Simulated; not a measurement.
# TiCo: guest atoms put in, part 2 of 2

This session takes TiCo and sets out to relax the crystal and test it as a host for H.

DFT PBE, scalar-relativistic, plane waves, PAW. Earlier steps stand in the parts before.

### Step 8. More of the same log: 3 H put on empty site 1 of 1 host cells, relaxed

Output, continued, shortened:

```text
relax step   5: F+E_penalty+E_count = -7674.54336614 eV  Δ(F+E_penalty+E_count) = -9.839e-3 eV  max|allowed force component| = 9.961e-29 eV/Å  Δτ_max = 0.0000 Å  P = +0.387 GPa  Ω = 33.915 Å³  stress off target by 3.87e-1 GPa  SCF on the basis re-selected at this cell (its energy is not [...]
relax step   6: F+E_penalty+E_count = -7674.54334131 eV  Δ(F+E_penalty+E_count) = +2.483e-5 eV  max|allowed force component| = 2.346e-29 eV/Å  Δτ_max = 0.0000 Å  P = +0.018 GPa  Ω = 33.988 Å³  energy of the carried Pulay correction = -1.172e-4 eV  (6 SCF iters, dr2 threshold 3.75e-7 eV, accepted)
[...]
relax step   7: F+E_penalty+E_count = -7674.54341209 eV  Δ(F+E_penalty+E_count) = -7.078e-5 eV  max|allowed force component| = 1.030e-29 eV/Å  Δτ_max = 0.0000 Å  P = +0.018 GPa  Ω = 33.988 Å³  stress off target by 1.84e-2 GPa  SCF on the basis re-selected at this cell (its energy is not [...]
        0.000000       0.018410       0.000000
       -0.000000       0.000000       0.018410
  P = ⅓ Tr σ = 0.0184 GPa (0.184 kbar)
--- Band table (eV; the first three rows and the last of 20) ---
[... band rows left out ...]
[...]
--- Relaxed structure (5 steps of the walk, 5 accepted, 2 SCFs on fresh bases) ---
  F+E_penalty+E_count = -7674.54341209 eV   max|allowed force component| = 1.030e-29 eV/Å   (the final SCF, on the basis selected at the relaxed cell)
  cell:  # Å, volume = 33.9879 Å³
    - [3.239228291355578, -1.283953296258157e-33, -3.851859888774472e-34]
    - [-1.925929944387236e-33, 3.239228291355578, 1.2839532962581572e-34]
    - [5.135813185032629e-34, 1.2839532962581572e-34, 3.239228291355578]
  atoms:
    - { symbol: Ti, position: [1.0, 6.090547687378671e-34, -8.230469847740419e-36] }
    - { symbol: Co, position: [0.5, 0.5, 0.5] }
    - { symbol: H, position: [3.1275785421680267e-34, 0.5, 0.5] }
    - { symbol: H, position: [0.5, -5.432110099553822e-34, 0.5] }
    - { symbol: H, position: [0.5, 0.5, -8.230469847838665e-36] }
```

Run time: 4.4 s. Hardware: 2 threads of Arm Neoverse V2, shared host; peak memory 0.31 GiB.

The steps of the relaxation:

```csv
step,energy from step 1 (eV/cell),largest force component (eV/Å),pressure (GPa),volume (Å³)
1,0.0000,0.0000,24.19,30.37
2,-0.2311,0.0000,3.99,33.20
3,-0.2386,0.0000,0.53,33.82
4,-0.2386,0.0000,0.01,33.91
5,-0.2484,0.0000,0.39,33.91
6,-0.2484,0.0000,0.02,33.99
7,-0.2485,0.0000,0.02,33.99
```

Step 1 is the start. Steps 5, 7 repeat the geometry before on a plane-wave basis chosen anew for that cell, so the energy can jump there without any move; the table keeps such jumps.

| input's cell | before | after | change |
| --- | --- | --- | --- |
| a (Å) | 3.120 | 3.239 | +3.8 % |
| b (Å) | 3.120 | 3.239 | +3.8 % |
| c (Å) | 3.120 | 3.239 | +3.8 % |
| volume (Å³/atom) | 6.07 | 6.80 | +11.9 % |

### Step 9. Full relaxation

File input.yaml:

```yaml
crystal:
  lattice:
    - [3.2392282914, 0.0, 0.0]
    - [0.0, 3.2392282914, 0.0]
    - [0.0, 0.0, 3.2392282914]
  atoms:
    - { symbol: Ti, position: [1.0, 0.0, 0.0] }
    - { symbol: Co, position: [0.5, 0.5, 0.5] }
    - { symbol: H, position: [0.0, 0.5, 0.5] }
    - { symbol: H, position: [0.5, 0.0, 0.5] }
    - { symbol: H, position: [0.5, 0.5, 0.0] }
basis:
  ecutwfc: 420
kpoints:
  mp_grid: { grid: [10, 10, 10] }
hamiltonian:
  xc: pbe
scf:
  occupations: { method: gaussian, width: 0.1 }
output:
  forces: true
  stress: true
  eigenvalues: true
relax:
  adjacent_minimum: "off"
  f_tol: 0.025
  max_steps: 70
  cell: { stress_tol: 0.12 }
```

Run with:

```console
dft run input.yaml --threads 2 --pin off --max-ram 5120MiB --backend cpu --events-out ev --progress --plain --runs-dir out
```

The program printed, shortened:

```text
Warning: RAYON_NUM_THREADS=2 ignored (pool sized by the plan → 2); use --threads N
[...]
Pseudopotentials: kind: paw
Pseudopotential: Ti, paw, valence charge 12, recommended cutoff 420 eV (normal), Ti.paw
Pseudopotential: Co, paw, valence charge 17, recommended cutoff 420 eV (normal), Co.paw
Pseudopotential: H, paw, valence charge 1, recommended cutoff 420 eV (normal), H.paw
Functional definition: PBE
[...]
Crystal: 5 atoms, lattice volume = 33.988 Å³
Basis set: ecut = 420 eV, 691 PW (Γ), exchange–correlation on 48×48×48 points (8 copies of the dense FFT grid, shifted against one another)
Bands: 21, of which v1, the nominal top of the filled ones, is band 16 counted from 1 (15 counted from 0)
Symmetry: 48 space group operations
Space group: Pm-3m (ITA 221), of the structure as read, at distance tolerance 3.2e-5 Å
k-points: 56 of 1000
[...]
--- Stress (GPa, compression-positive) ---
        0.009200       0.000000      -0.000000
        0.000000       0.009200       0.000000
       -0.000000       0.000000       0.009200
  P = ⅓ Tr σ = 0.0092 GPa (0.092 kbar)
--- Band table (eV; the first three rows and the last of 56) ---
[... band rows left out ...]
[...]
--- Relaxed structure (2 steps of the walk, 2 accepted, 1 SCFs on fresh bases) ---
  F+E_penalty+E_count = -7674.53240593 eV   max|allowed force component| = 1.258e-29 eV/Å   (the final SCF, on the basis selected at the relaxed cell)
  cell:  # Å, volume = 34.0181 Å³
    - [3.24018533965369, -1.2037062152420224e-35, 4.012354050806741e-36]
    - [-1.6049416203226965e-35, 3.24018533965369, 0.0]
    - [4.012354050806741e-36, 0.0, 3.24018533965369]
  atoms:
    - { symbol: Ti, position: [1.0, -8.999754656931922e-38, -1.0741642655047769e-37] }
    - { symbol: Co, position: [0.5, 0.5, 0.5] }
    - { symbol: H, position: [1.8193052424765586e-37, 0.5, 0.5] }
    - { symbol: H, position: [0.5, 3.5805475516825784e-38, 0.5] }
    - { symbol: H, position: [0.5, 0.5, 1.8386595535667313e-38] }
```

It took 3.6 s on 2 threads of Arm Neoverse V2, shared host; peak memory 0.35 GiB.

Relaxation path:

```csv
step,energy from step 1 (eV/cell),largest force component (eV/Å),pressure (GPa),volume (Å³)
1,0.0000,0.0000,0.16,33.99
2,0.0000,0.0000,0.01,34.02
3,0.0000,0.0000,0.01,34.02
```

Step 1 is the start. Step 3 repeats the geometry before on a plane-wave basis chosen anew for that cell, so the energy can jump there without any move; the table keeps such jumps.

| input's cell | before | after | change |
| --- | --- | --- | --- |
| a (Å) | 3.239 | 3.240 | +0.0 % |
| b (Å) | 3.239 | 3.240 | +0.0 % |
| c (Å) | 3.239 | 3.240 | +0.0 % |
| volume (Å³/atom) | 6.80 | 6.80 | +0.1 % |

### Step 10. Next: 1 H put on empty site 1 in a repeat of 4 host cells


The cell holds 4 Ti, 4 Co, 1 H: a = 6.103 Å, b = 6.103 Å, c = 2.985 Å, α = 90.00°, β = 90.00°, γ = 92.49°.

### Step 11. A first look at the start

File input.yaml:

```yaml
crystal:
  lattice:
    - [6.1019158456, -0.1324581675, 0.0]
    - [-0.1324581675, 6.1019158456, 0.0]
    - [0.0, 0.0, 2.9847288391]
  atoms:
    - { symbol: Ti, position: [0.4893767869, 0.0106232131, 0.0] }
    - { symbol: Ti, position: [0.5, 0.5, 0.0] }
    - { symbol: Ti, position: [0.0, 0.0, 0.0] }
    - { symbol: Ti, position: [-0.0106232131, 0.5106232131, 0.0] }
    - { symbol: Co, position: [0.25, 0.25, 0.5], spin: 1.06 }
    - { symbol: Co, position: [0.2393767869, 0.7606232131, 0.5], spin: 1.06 }
    - { symbol: Co, position: [0.7393767869, 0.2606232131, 0.5], spin: 1.06 }
    - { symbol: Co, position: [0.75, 0.75, 0.5], spin: 1.06 }
    - { symbol: H, position: [-0.0053116065, 0.2553116065, 0.5] }
basis:
  ecutwfc: 420
kpoints:
  mp_grid: { grid: [4, 4, 6] }
hamiltonian:
  xc: pbe
scf:
  occupations: { method: gaussian, width: 0.1 }
  lower_state_search: "off"
output:
  forces: true
  stress: true
  eigenvalues: true
  populations: true
magnetization:
  spin_polarized: true
```

Run with:

```console
dft run input.yaml --threads 2 --pin off --max-ram 5120MiB --backend cpu --events-out ev --progress --plain --runs-dir out
```

The program printed, shortened:

```text
[...]
SCF converged after 31 iterations
Magnetization: 3.4420 μB (60.2210 up, 56.7790 down)
Absolute magnetization: 4.0373 μB (∫|ρ↑−ρ↓|, with the PAW one-centre terms)
Spin contamination: 0.2356 ħ² per cell (⟨S²⟩ above its minimum at these occupations)
[...]
Free energy (F): -30522.130952 eV
[...]
E sigma→0 (E₀):  -30522.109532 eV
Entropy (-TS):   -0.042842 eV (-4.760 meV/atom)
Fermi energy:    16.010817 eV
[...]
--- Forces (eV/Å), atoms counted from 1 ---
  atom   1  Ti     0.44431768    -0.53642268     0.00000000
  atom   2  Ti    -0.44431768     0.53642268     0.00000000
  atom   3  Ti    -0.42966369    -0.06986875     0.00000000
  atom   4  Ti     0.42966369     0.06986875     0.00000000
  atom   5  Co     1.45079500     0.06129240     0.00000000
  atom   6  Co     0.19401687    -0.19005704     0.00000000
  atom   7  Co    -1.45079500    -0.06129240     0.00000000
  atom   8  Co    -0.19401687     0.19005704     0.00000000
[...]
--- Stress (GPa, compression-positive) ---
        2.233276       2.329714       0.000000
        2.329714      -4.441379       0.000000
        0.000000       0.000000      -3.489938
  P = ⅓ Tr σ = -1.8993 GPa (-18.993 kbar)
--- Band table (eV; the first three rows and the last of 80) ---
[...]
--- Löwdin populations: 9 sites ---
  site symbol       q [e]    m [muB]
     0     Ti     11.7929    -0.0353
     1     Ti     11.7929    -0.0353
     2     Ti     11.7731     0.0355
     3     Ti     11.7731     0.0355
     4     Co     16.8047     0.6988
     5     Co     16.7794     1.0824
     6     Co     16.8047     0.6988
     7     Co     16.7794     1.0824
     8      H      1.2316    -0.0011
  spilling = 0.012549 (of n_electrons = 117.000000)
```

It took 56 s on 2 threads of Arm Neoverse V2, shared host; peak memory 0.71 GiB.

### Step 12. Energies and cells of the cases

Reference energies from separate runs at this level: half an H2 molecule -15.872 eV an atom. All energies are at zero smearing, without zero-point or thermal terms.

```csv
case,formula,energy (eV/cell),energy per guest taken up (eV),ΔV (%),Δ of the computed cell's vectors (%),space group,gap (eV)
3 H put on empty site 1 in one host cell,TiCoH3,-7674.5233,-0.10,+27.9,+8.6 +8.6 +8.6,Pm-3m,0
```

Surroundings of the first guest after relaxing: case 1, 2 host atoms (Co) from 1.62 Å.

### Step 13. What came out

The summary covers parts 1 to 2.

```
                                                               quantity                                                                      value
                                                           relaxed cell  a = 2.985 Å, b = 2.985 Å, c = 2.985 Å, α = 90.00°, β = 90.00°, γ = 90.00°
                                                   space group (0.01 Å)                                                            Pm-3m (No. 221)
                                                                 volume                                                              13.29 Å³/atom
formation energy (elements from runs with the same settings, not shown)                                                              -0.40 eV/atom
                                                           total moment                                                               0.87 μB/cell
                               3 H put on empty site 1 in one host cell                                         -0.10 eV, volume +27.9 %, gap 0 eV
                    1 H put on empty site 1 in a repeat of 4 host cells                                          last run: coarse probe, converged
                step 4, run with dr2_threshold 1.0e-09 (against step 3)                                                               0.0 meV/atom
```

In words: Relaxation left the volume within 0.5 % of the start. Uptake of H from half an H2 molecule is favourable, by 0.10 eV at best, with the volume changing by +27.9 %. Zero-point motion, left out here, shifts hydrogen's energies by up to about a tenth of an eV and can change the order of sites. Cases that were not finished in the time allowed give no energy. Some metallic runs here have no spin polarisation while others do, so their energies compare only roughly.
